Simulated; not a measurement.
# Mo(111) (Fm-3m bulk, slab 7 Å thick) with one adsorbed F in a 2 × 2 cell: relaxation and tunnelling images, part 2 of 4

The task: relax Mo(111) (Fm-3m bulk, slab 7 Å thick) with one adsorbed F in a 2 × 2 cell and compute the vacuum tail of its states by energy, as an STM tip samples it, and see how charge moves on adsorption.

DFT PBE, scalar-relativistic, plane waves, PAW. The steps go on from the part before.

## 3. Densities by energy window

The windows are in eV from the zero of bias; a denser mesh resolves them.

input.yaml

```yaml
crystal:
  lattice:
    - [5.69928066, 0.0, 0.0]
    - [-2.84964032, 4.93572184, 0.0]
    - [0.0, 0.0, 28.5401649698]
  atoms:
    - { symbol: Mo, position: [0.333333335, 0.166666665, 0.3503833986] }
    - { symbol: Mo, position: [0.333333335, 0.666666665, 0.3503833986] }
    - { symbol: Mo, position: [0.833333335, 0.166666665, 0.3503833986] }
    - { symbol: Mo, position: [0.833333335, 0.666666665, 0.3503833986] }
    - { symbol: Mo, position: [0.166666665, 0.333333335, 0.4319078657] }
    - { symbol: Mo, position: [0.166666665, 0.833333335, 0.4319078657] }
    - { symbol: Mo, position: [0.666666665, 0.333333335, 0.4319078657] }
    - { symbol: Mo, position: [0.666666665, 0.833333335, 0.4319078657] }
    - { symbol: Mo, position: [-0.0660841019, 0.0607632736, 0.5085251964] }
    - { symbol: Mo, position: [-0.0611780125, 0.5611780125, 0.5095413411] }
    - { symbol: Mo, position: [0.4472324369, 0.0527675631, 0.5194754347] }
    - { symbol: Mo, position: [0.4392367264, 0.5660841019, 0.5085251964] }
    - { symbol: Mo, position: [0.2095446038, 0.2904553962, 0.5826077594] }
    - { symbol: Mo, position: [0.2549587948, 0.7468929344, 0.5975103168] }
    - { symbol: Mo, position: [0.7531070656, 0.2450412052, 0.5975103168] }
    - { symbol: Mo, position: [0.7868859356, 0.7131140644, 0.5807543845] }
    - { symbol: F, position: [0.4926902004, 1.0073097997, 0.6509123595] }
basis:
  ecutwfc: 600.0
  fft_grid_basis: typed
kpoints:
  mp_grid: { grid: [12, 12, 1] }
hamiltonian:
  xc: pbe
  pseudopotentials: { kind: paw }
scf:
  occupations: { method: gaussian, width: 0.1 }
output:
  forces: true
  eigenvalues: true
  band_densities:
    - { e_range: [-2.0, -1.0] }
    - { e_range: [-1.0, -0.5] }
    - { e_range: [-0.5, -0.25] }
    - { e_range: [-0.25, 0.0] }
    - { e_range: [0.0, 0.25] }
    - { e_range: [0.25, 0.5] }
    - { e_range: [0.5, 1.0] }
    - { e_range: [1.0, 1.5] }
  band_residual_tolerance: 1.0e-05
  write_potential: true
  elf: true
  write_density: true
  volumetric_format: npy
efield:
  axis: 3
  dipole_correction: true
  ramp_width: 0.04
checkpoint:
  read: start.run
  write: ck
  compress: false
  write_wavefunctions: false
  write_every: 100000
```

On the command line:

```sh
> dft run input.yaml --threads 4 --pin off --max-ram 8847MiB --backend cpu --events-out ev --progress --plain --runs-dir out
```

Standard output:

```text
Warning: checkpoint.read: spin treatment differs: saved collinear, current unpolarized; the saved charge density seeds this run and the saved magnetisation is not carried: this deck is unpolarised; the saved density holds an absolute magnetisation of 8.6e-5 μB; saved orbitals and DFT+U occupations are not carried; the saved PAW projector densities are carried summed over spin
Warning: RAYON_NUM_THREADS=4 ignored (pool sized by the plan → 4); use --threads N
Engine: dft, aarch64-unknown-linux-gnu
Pseudopotentials: kind: paw
Pseudopotential: Mo, paw, valence charge 14, recommended cutoff 420 eV (normal), Mo.paw
Pseudopotential: F, paw, valence charge 7, recommended cutoff 420 eV (normal), F.paw
Functional definition: PBE
  parameter kappa = 0.804
  parameter beta = 0.06672455060314922
  exchange = pbe_x(kappa = kappa, mu = beta*pi^2/3)
  correlation = pbe_c(beta = beta)
Crystal: 17 atoms, lattice volume = 802.837 Å³
Basis set: ecut = 600 eV, 26863 PW (Γ), exchange–correlation on 96×96×480 points (8 copies of the dense FFT grid, shifted against one another)
Bands: 139, of which v1, the nominal top of the filled ones, is band 116 counted from 1 (115 counted from 0)
Symmetry: 2 space group operations
Space group: Cm (ITA 8), of the structure as read, at distance tolerance 9.3e-5 Å
k-points: 43 of 144 (time reversal used)
Non-local potential: Mo, projectors of the file, l = 0: 3, l = 1: 2, l = 2: 2, l = 3: 1
Non-local potential: F, projectors of the file, l = 0: 2, l = 1: 2, l = 2: 1
PAW form: soft (Blöchl's): semilocal exchange-correlation on the pseudo side does not see the compensation charge
PAW one-centre angular grid: Mo, 590 points (default); XC on 64 Gauss nodes
PAW one-centre angular grid: F, 110 points (default); XC on 64 Gauss nodes
Initial density: read from a saved state, or passed on in memory by an earlier SCF of this step, an earlier step, the calling program or the single point that the run made first
Initial wavefunctions: pseudopotential atomic-orbital guess
Functional: x = pbe(κ = 0.804, μ = 0.2195149727645171), c = pbe(β = 0.06672455060314922)
iter 1 solved again at ethr=4.30e-5 eV; its pass at ethr=3.10e-3 eV (dr2=9.94e-2 eV) is discarded
SCF iter   1: F=—  HF=-80091.613642 eV  |F-HF|=—  |Δ(HF+E_count)|=         —  Δρ=7.10e-4  dr2=9.61e-2  ethr=4.30e-5  p=-0.009 e·Å  D=-2.03e-3 V/Å  ΔV_dip=0.06 eV  dr2_dipole=3.31e-2  V_vac-E_F(+/−)=4.79/4.74 eV  ⟨swp⟩=2.4  Hψ=36960  notcnv=0
efield: sawtooth ramp at fractional position 0.9800 (handed on by an earlier solve), width 0.0400; the density the first Hamiltonian is built on has a dipole p = -0.009 e·Å; the dipole correction subtracts the counter field D = -2.03e-3 V/Å, which shifts the + side's vacuum level by +0.06 eV against the − side's; the planar-averaged density in the ramp window peaks in size at 2.9e-6 e/Å³
preconditioner: auto → LDOS  [metal: Δε(μ)=0.006 eV  Ē_g=3.787 eV  σ=0.100 eV  W_gap=0.04  n_scr=140 (ndim 8)  ℏωp=13.2 eV  f_vac=0.609  D(μ)=17.92/eV (n_scr^D=108)  β→1.0]
SCF iter   2: F=—  HF=-80091.612125 eV  |F-HF|=—  |Δ(HF+E_count)|=   1.52e-3  Δρ=2.62e-4  dr2=9.87e-4  ethr=4.16e-5  p=-0.007 e·Å  D=-1.60e-3 V/Å  ΔV_dip=0.05 eV  dr2_dipole=1.94e-4  V_vac-E_F(+/−)=4.78/4.74 eV  ⟨swp⟩=1.0  Hψ=5977  notcnv=0
SCF iter   3: F=—  HF=-80091.612270 eV  |F-HF|=—  |Δ(HF+E_count)|=   1.45e-4  Δρ=6.51e-5  dr2=3.66e-5  ethr=4.27e-7  p=-0.007 e·Å  D=-1.63e-3 V/Å  ΔV_dip=0.05 eV  dr2_dipole=1.08e-7  V_vac-E_F(+/−)=4.78/4.74 eV  ⟨swp⟩=2.3  Hψ=9892  notcnv=0
SCF iter   4: F=—  HF=-80091.611867 eV  |F-HF|=—  |Δ(HF+E_count)|=   4.03e-4  Δρ=1.90e-5  dr2=7.53e-6  ethr=1.58e-8  p=-0.007 e·Å  D=-1.68e-3 V/Å  ΔV_dip=0.05 eV  dr2_dipole=1.40e-6  V_vac-E_F(+/−)=4.78/4.74 eV  ⟨swp⟩=2.5  Hψ=10805  notcnv=0
SCF iter   5: F=—  HF=-80091.611867 eV  |F-HF|=—  |Δ(HF+E_count)|=   4.35e-7  Δρ=7.26e-6  dr2=1.19e-6  ethr=3.26e-9  p=-0.008 e·Å  D=-1.69e-3 V/Å  ΔV_dip=0.05 eV  dr2_dipole=2.17e-7  V_vac-E_F(+/−)=4.78/4.74 eV  ⟨swp⟩=2.8  Hψ=10110  notcnv=0
SCF iter   6: F=-80091.611868 eV  HF=-80091.611868 eV  |F-HF|=2.86e-8  |Δ(HF+E_count)|=   2.01e-7  Δρ=2.41e-6  dr2=9.99e-8  ethr=4.33e-11  p=-0.008 e·Å  D=-1.71e-3 V/Å  ΔV_dip=0.05 eV  dr2_dipole=2.65e-9  V_vac-E_F(+/−)=4.78/4.74 eV  ⟨swp⟩=23.0  Hψ=59848  notcnv=0
SCF 1 converged in 6 iterations: F = -80091.611868 eV  dr2 = 9.99e-8
NSCF: frozen V_eff on 39 k-points
efield: sawtooth ramp at fractional position 0.9800 (kept from the solve that this one continues, or follows in the run), width 0.0400; the density the first Hamiltonian is built on has a dipole p = -0.008 e·Å; the dipole correction subtracts the counter field D = -1.71e-3 V/Å, which shifts the + side's vacuum level by +0.05 eV against the − side's; the planar-averaged density in the ramp window peaks in size at 2.9e-6 e/Å³
WARN: The input density's exchange-correlation potential varies sharply where the density is thin. Do not read a vacuum level from v_tot or v_xc, or from such a field of the output density. On a cell that repeats whose density bears no net charge and no dipole along the vacuum's axis use v_es (v_loc + v_h of the components); under efield.dipole_correction with no amplitude use v_es + v_field, which holds any external_charges[].barrier, or the levels of the report's work_function block, which leave it out; under a non-zero efield.amplitude the vacuum is tilted and has no level; on a cell that repeats and bears such a dipole with no correction it is tilted too, and efield.dipole_correction with no amplitude gives each side of its ramp a level where efield: is served; in a cell that repeats whose density bears a net charge (total_charge, or a fill off its count) it is curved and has none; of a slab under crystal.periodic whose density bears no net charge use v_es, which has a level on each side, short of where the two are joined; of another it falls or rises all the way out and has none; of a slab beside external_charges read slab_vacuum_level instead, which it has where they leave it neutral. The grid or the basis barely resolves most such structure, and the values can differ between equally converged runs; as a rule a tighter scf.convergence.dr2_threshold does not remove it. Where the density itself ripples (under the LDA too) a higher basis.ecutwfc lessens it. The files hold the spikes' plane waves up to the density's cutoff. Files: v_tot and the like, and their columns of v_z.tsv (output.write_potential); v_xc and the like, and their columns of v_comp_z.tsv (output.write_potential_components); where files of the output density stand in their place, no point of their own thin density is over the threshold below, and this is of outcome.potential() and, of a run that writes arrays (npy), the arrays of these names. Measured: with its Gaussian average of σ = 0.25 Å subtracted twice, the exchange-correlation potential is over 0.1 eV at 97 of the grid points where the equally averaged density (valence and model cores) is under 1e-3 e/Å³, and 0.141 eV at the most among them, at an averaged density of 6.0e-7 e/Å³. See output.write_potential in the manual, Limitations
SCF converged after 6 iterations
Free energy (F): -80091.611868 eV
Harris-Foulkes:  -80091.611868 eV  (|F-HF|=2.86e-8)
Internal energy: -80091.521808 eV  (E = F + TS)
E sigma→0 (E₀):  -80091.566838 eV
Entropy (-TS):   -0.090059 eV (-5.298 meV/atom)
Fermi energy:    3.431734 eV
Dipole field:    D = -0.001741 V/Å  (p = -0.007722 e·Å, saw-weighted, corrected)
Work function:   Φ+ = 4.7844 eV   Φ− = 4.7347 eV
Levels:          The Fermi level and band energies are counted from a zero that moves with the ramp; work functions are not
--- Per-component energies (eV) ---
  E_band       = -4804.328240
  E_kinetic    = 7241.754137
  E_local      = -385000.395232  (includes V_loc(G=0)·N_el)
  E_nonlocal   = 2372.060954
  E_hartree    = 188349.832854
  E_xc         = -2999.048360
  E_vxc        = -3743.842370  (∫ρ·V_xc dr)
  E_paw        = -51423.494020  (= ΣΔE_a)
  E_vpaw       = -2373.251047  (= ΣTr[D̂ρ^β])
  E_aug_tail   = 0.000355  (compensation charges beyond the density's cutoff)
  E_efield     = 0.000007  (sawtooth field / dipole correction)
  E_vefield    = -0.271854  (∫n·V_field dr)
  E_ewald      = 161367.767497
  E_smearing   = -0.090059  (= −TS)
  E_closure    = -0.000000  (closes the sum)
  Σ components = -80091.611868   (vs F -80091.611868, Δ=0.00e0)
--- Forces (eV/Å), atoms counted from 1 ---
  atom   1  Mo     0.03862167    -0.02229823     0.22867131
  atom   2  Mo     0.05916684     0.05471306     0.25205236
  atom   3  Mo    -0.01779948    -0.07859652     0.25205236
  atom   4  Mo     0.13112894    -0.07570733     0.07241811
  atom   5  Mo    -0.02242580     0.01294754    -0.17915093
  atom   6  Mo     0.21683713     0.50340415    -0.13673934
  atom   7  Mo    -0.32754222    -0.43948854    -0.13673934
  atom   8  Mo    -0.07982370     0.04608624    -0.33799624
  atom   9  Mo     0.02010680     0.01780676    -0.02299537
  atom  10  Mo     0.00279936    -0.00161621     0.03572923
  atom  11  Mo    -0.03009605     0.01737596    -0.01608445
  atom  12  Mo    -0.00536770    -0.02631638    -0.02299537
  atom  13  Mo     0.00888844    -0.00513174     0.03491264
  atom  14  Mo     0.01562118    -0.02732195     0.00865021
  atom  15  Mo     0.03147210     0.00013263     0.00865021
  atom  16  Mo    -0.03097242     0.01788193    -0.02078406
  atom  17  F     -0.01061277     0.00612729    -0.01959171
  max |Σ_I F_I| component: 5.96e-5 eV/Å
--- Band table (eV; the first three rows and the last of 43) ---
  k-point 0: bands = ["-57.6139", "-57.4979", "-57.4602", "-57.4232", "-57.3666", "-57.3279", "-57.2956", "-57.2760", "-57.2689", "-57.2647", "-57.2510", "-57.1877", "-57.1833", "-57.1749", "-57.1645", "-57.1162", "-32.3768", "-32.2804", "-32.1982", "-32.1869", "-32.1201", "-32.0681", "-32.0452", "-31.9894", "-31.9606", "-31.9284", "-31.8321", "-31.7915", "-31.7865", "-31.7834", "-31.6696", "-31.6341", "-31.5759", "-31.4588", "-31.4420", "-31.4270", "-31.3799", "-31.3501", "-31.3323", "-31.3133", "-31.2713", "-31.2710", "-31.2377", "-31.2003", "-31.1831", "-31.1705", "-31.1635", "-31.1438", "-31.1059", "-31.0588", "-31.0257", "-31.0188", "-31.0119", "-31.0016", "-30.9916", "-30.9748", "-30.9634", "-30.8905", "-30.8863", "-30.8310", "-30.8130", "-30.7998", "-30.7896", "-30.7855", "-21.2692", "-3.6215", "-3.4386", "-2.9190", "-2.7936", "-1.7880", "-1.4765", "-1.2873", "-1.2224", "-1.1905", "-1.0749", "-1.0094", "-0.9650", "-0.9515", "-0.8171", "-0.4828", "-0.4710", "-0.3589", "-0.3021", "-0.2880", "-0.1776", "0.0210", "0.0721", "0.3627", "0.5369", "0.7383", "1.0940", "1.1856", "1.4562", "1.5701", "1.7021", "1.8082", "1.8498", "2.0122", "2.1974", "2.4091", "2.4459", "2.6347", "2.6904", "2.8454", "2.8521", "2.9932", "3.0513", "3.1480", "3.1869", "3.2674", "3.2894", "3.3577", "3.4555", "3.5139", "3.6082", "3.7161", "3.7911", "3.8160", "3.9587", "4.1488", "4.2560", "4.4909", "4.7087", "4.7932", "4.8294", "5.0519", "5.0914", "5.0948", "5.2777", "5.4424", "5.4985", "5.6888", "5.7236", "5.8133", "5.9218", "5.9744", "6.0556", "6.2674", "6.4079"]
  k-point 1: bands = ["-57.6113", "-57.4956", "-57.4634", "-57.4217", "-57.3652", "-57.3284", "-57.2980", "-57.2803", "-57.2720", "-57.2584", "-57.2501", "-57.1878", "-57.1842", "-57.1756", "-57.1647", "-57.1160", "-32.3661", "-32.2721", "-32.1918", "-32.1793", "-32.1110", "-32.0601", "-32.0365", "-31.9815", "-31.9513", "-31.9211", "-31.8270", "-31.7895", "-31.7786", "-31.7743", "-31.6711", "-31.6429", "-31.5716", "-31.4790", "-31.4716", "-31.4091", "-31.3813", "-31.3459", "-31.3321", "-31.3215", "-31.2761", "-31.2678", "-31.2403", "-31.1995", "-31.1846", "-31.1787", "-31.1624", "-31.1442", "-31.1036", "-31.0636", "-31.0317", "-31.0239", "-31.0154", "-31.0097", "-30.9945", "-30.9809", "-30.9685", "-30.8917", "-30.8857", "-30.8428", "-30.8205", "-30.8036", "-30.7981", "-30.7790", "-21.2687", "-3.6081", "-3.4388", "-2.8618", "-2.7895", "-1.7309", "-1.4308", "-1.2564", "-1.1808", "-1.1478", "-1.0376", "-0.9575", "-0.9313", "-0.9108", "-0.7694", "-0.4751", "-0.4135", "-0.3294", "-0.2761", "-0.2432", "-0.1309", "0.0362", "0.1423", "0.3753", "0.5621", "0.7502", "1.1064", "1.1828", "1.4281", "1.5696", "1.7020", "1.7890", "1.8642", "1.9915", "2.1657", "2.3563", "2.4216", "2.6087", "2.6767", "2.7789", "2.8631", "2.9345", "3.0351", "3.1218", "3.1367", "3.2111", "3.2544", "3.3848", "3.4416", "3.5607", "3.6188", "3.6622", "3.7113", "3.7450", "4.0212", "4.0794", "4.2532", "4.4292", "4.5895", "4.7028", "4.8205", "5.0282", "5.0757", "5.0896", "5.2358", "5.3058", "5.4054", "5.6025", "5.6749", "5.8315", "5.9170", "5.9677", "6.1027", "6.2717", "6.3460"]
  k-point 2: bands = ["-57.6037", "-57.4895", "-57.4714", "-57.4183", "-57.3613", "-57.3306", "-57.3086", "-57.2820", "-57.2735", "-57.2562", "-57.2449", "-57.1898", "-57.1861", "-57.1770", "-57.1653", "-57.1154", "-32.3357", "-32.2486", "-32.1734", "-32.1567", "-32.0852", "-32.0373", "-32.0119", "-31.9589", "-31.9254", "-31.8995", "-31.8138", "-31.7838", "-31.7612", "-31.7525", "-31.6755", "-31.6542", "-31.5667", "-31.5170", "-31.5092", "-31.4114", "-31.3892", "-31.3604", "-31.3294", "-31.3176", "-31.2925", "-31.2696", "-31.2440", "-31.2026", "-31.1881", "-31.1800", "-31.1758", "-31.1440", "-31.1040", "-31.0775", "-31.0539", "-31.0474", "-31.0364", "-31.0112", "-31.0035", "-30.9887", "-30.9795", "-30.8951", "-30.8877", "-30.8765", "-30.8426", "-30.8195", "-30.8012", "-30.7714", "-21.2673", "-3.5750", "-3.4366", "-2.7850", "-2.6865", "-1.5660", "-1.3033", "-1.1696", "-1.0702", "-1.0112", "-0.9466", "-0.8378", "-0.8067", "-0.7705", "-0.6340", "-0.4184", "-0.2878", "-0.2537", "-0.1759", "-0.1264", "-0.0049", "0.1371", "0.2989", "0.4209", "0.6267", "0.7861", "1.1235", "1.1826", "1.3570", "1.5238", "1.6966", "1.7408", "1.8588", "1.9561", "2.0723", "2.2254", "2.3385", "2.4678", "2.6557", "2.6731", "2.7986", "2.8412", "2.9293", "3.0144", "3.1011", "3.1629", "3.2452", "3.3183", "3.4361", "3.4583", "3.5322", "3.6135", "3.6766", "3.7110", "3.8521", "4.0289", "4.1828", "4.2878", "4.4285", "4.4993", "4.6879", "4.8524", "4.9282", "5.0133", "5.0722", "5.1257", "5.2841", "5.3881", "5.5863", "5.7972", "5.8145", "5.9686", "6.1008", "6.1626", "6.2030"]
  k-point 42: bands = ["-57.5852", "-57.4603", "-57.4578", "-57.4503", "-57.3745", "-57.3271", "-57.2834", "-57.2785", "-57.2708", "-57.2624", "-57.2394", "-57.2300", "-57.1879", "-57.1832", "-57.1740", "-57.1115", "-32.3211", "-32.2135", "-32.1006", "-32.0403", "-32.0207", "-31.9501", "-31.9030", "-31.8276", "-31.8132", "-31.7366", "-31.7098", "-31.6786", "-31.6596", "-31.6484", "-31.5935", "-31.5928", "-31.5477", "-31.5379", "-31.5086", "-31.4916", "-31.4181", "-31.3920", "-31.3434", "-31.3418", "-31.3410", "-31.3221", "-31.2912", "-31.2693", "-31.2548", "-31.2545", "-31.2482", "-31.2327", "-31.2188", "-31.2078", "-31.1655", "-31.1590", "-31.1074", "-31.0803", "-31.0293", "-31.0031", "-30.9910", "-30.9808", "-30.9792", "-30.9065", "-30.8952", "-30.8276", "-30.7912", "-30.7571", "-21.2683", "-3.5366", "-3.4367", "-2.7636", "-1.3732", "-1.3022", "-0.8171", "-0.6020", "-0.4555", "-0.3852", "-0.3085", "-0.2446", "-0.1987", "-0.0946", "-0.0131", "0.1554", "0.2113", "0.2756", "0.3121", "0.4259", "0.5147", "0.6037", "0.6902", "0.8555", "0.9123", "1.0831", "1.2643", "1.2801", "1.3103", "1.3278", "1.3956", "1.4270", "1.5664", "1.6363", "1.7223", "1.9231", "1.9730", "2.1762", "2.2363", "2.3052", "2.3137", "2.4519", "2.5743", "2.6211", "2.6464", "2.7074", "2.7187", "2.8867", "2.9244", "2.9980", "3.1654", "3.1925", "3.4387", "3.4814", "3.6038", "3.7457", "3.9265", "3.9606", "4.0220", "4.0818", "4.1799", "4.2187", "4.2324", "4.3546", "4.5706", "4.5889", "4.8666", "4.9345", "5.0087", "5.0379", "5.0862", "5.1518", "5.2411", "5.4518", "5.4688"]
--- Band densities, each state counted as filled ---
  window                                       electrons  max residual (eV)  cut levels
  e_range: [-2, -1]                            20.097222             3.5e-9           0
  e_range: [-1, -0.5]                          12.069444             3.5e-9           0
  e_range: [-0.5, -0.25]                        5.291667             3.5e-9           0
  e_range: [-0.25, 0]                           4.486111             4.7e-9           0
  e_range: [0, 0.25]                            5.555556             4.1e-6           0
  e_range: [0.25, 0.5]                          5.569444             3.5e-6           0
  e_range: [0.5, 1]                             8.833333             3.4e-6           0
  e_range: [1, 1.5]                             8.180556             3.1e-6           0
```

Wall time 16 min (4 threads of Arm Neoverse V1, shared host); peak memory 7.3 GiB.

Read from this run: work function 4.78 eV (top face), 4.73 eV (bottom face); dipole along +c -0.008 e·Å per cell.

band_densities.tsv:

```
# window	n_electrons	max_residual_ev	n_cut_levels
# fermi_ev = 3.431734
# range_zeros_ev = 3.431734
# range_zeros_ev: from where a range's energies are measured, in spin up and in spin down where the run solves two channels
e_range_-2_-1	20.097222	3.462e-9	0
e_range_-1_-0.5	12.069444	3.484e-9	0
e_range_-0.5_-0.25	5.291667	3.492e-9	0
e_range_-0.25_0	4.486111	4.700e-9	0
e_range_0_0.25	5.555556	4.142e-6	0
e_range_0.25_0.5	5.569444	3.511e-6	0
e_range_0.5_1	8.833333	3.418e-6	0
e_range_1_1.5	8.180556	3.098e-6	0
```

[end of part 2 of 4]
